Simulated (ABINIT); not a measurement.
Wanted: the native input for an ABINIT 10.8.3 (patched build) run.

```
Task                        : relaxation of cell and atoms
Functional                  : PBEsol
Potentials or basis         : PseudoDojo NC SR PBEsol v0.4.1 standard
Cutoff                      : 1143 eV
k mesh                      : 6 × 6 × 6
Occupations                 : fermi-dirac, width 0.05 eV
Spin                        : no spin polarisation
Cell freedom (optcell)      : 2
Cutoff smearing ecutsm (Ha) : 0.5
Optimiser (ionmov)          : 2
Force stop (Ha/bohr)        : 0.0005
```

The system is Zr2BN.

```xyz
4
Lattice="1.6678 0.9629 5.5354 -1.6678 0.9629 5.5354 0.0000 -1.9258 5.5354" Properties=species:S:1:pos:R:3 pbc="T T T"
Zr    0.0000    0.0000   12.4138
Zr    0.0000    0.0000    4.1925
N     0.0000    0.0000    0.0000
B     0.0000    0.0000    8.3032
```

The cell comes from a database or a generator and needn't be the stable form of this composition.

The input as run:

run.abi

```
# Pseudopotentials
pp_dirpath "./"
pseudos "Zr.upf, N.upf, B.upf"

# Structure
acell 11.0754293893 11.0754293893 11.0754293893
rprim
     0.2845619431     0.1642919145     0.9444748103
    -0.2845619431     0.1642919145     0.9444748103
     0.0000000000    -0.3285838289     0.9444748103
ntypat 3
znucl 40 7 5
natom 4
typat 1 1 2 3
xred
     0.7475358200     0.7475358200     0.7475358200
     0.2524641800     0.2524641800     0.2524641800
     0.0000000000     0.0000000000     0.0000000000
     0.5000000000     0.5000000000     0.5000000000
chkprim 0
chksymtnons 0
tolsym 1.0e-6

# Plane-wave basis
ecut 1142.878222 eV

# k points
kptopt 1
ngkpt 6 6 6
nshiftk 1
shiftk 0.0 0.0 0.0

# Exchange and correlation
ixc -116133

# Bands and occupations
nband 20
occopt 3
tsmear 0.05 eV

# SCF cycle
nstep 100
tolvrs 1.0e-10

# Output
iomode 3
prtwf 0
prtden 0
prteig 0
prtebands 0

# Relaxation
ionmov 2
ntime 60
tolmxf 0.0005
optcell 2
dilatmx 1.08
ecutsm 0.5
```

Potentials or basis: PseudoDojo NC SR PBEsol v0.4.1 standard.

The run is started by

```bash
$ mpirun --bind-to none -np 4 abinit run.abi > log 2>&1
```

Results of the run:

```json
{
 "Relaxed volume": "13.00 Å³/atom",
 "Relaxed cell": "a = 5.810 Å, b = 5.810 Å, c = 5.810 Å, α = 33.09°, β = 33.09°, γ = 33.09°",
 "Space group after relaxing (to 0.05 Å)": "R-3m (No. 166)",
 "Energy gained by relaxing": "6.1 meV/atom",
 "Ionic steps": "5",
 "Pressure after relaxing": "0.0 GPa",
 "Band gap on the k mesh": "none (metal or under the smearing width)",
 "Valence electrons inside the program's atomic spheres": "Zr 8.40; N 5.08; B 2.51"
}
```

Caveat: the k mesh is coarse (spacing up to 0.37 Å⁻¹), so the values aren't converged.

Cost: the PBEsol cell relaxation behind this (4 atoms in its input) took 6.7 min (wall time) on 4 MPI ranks of Intel Xeon Platinum 8488C (Sapphire Rapids). The host was shared, so the time is rough.
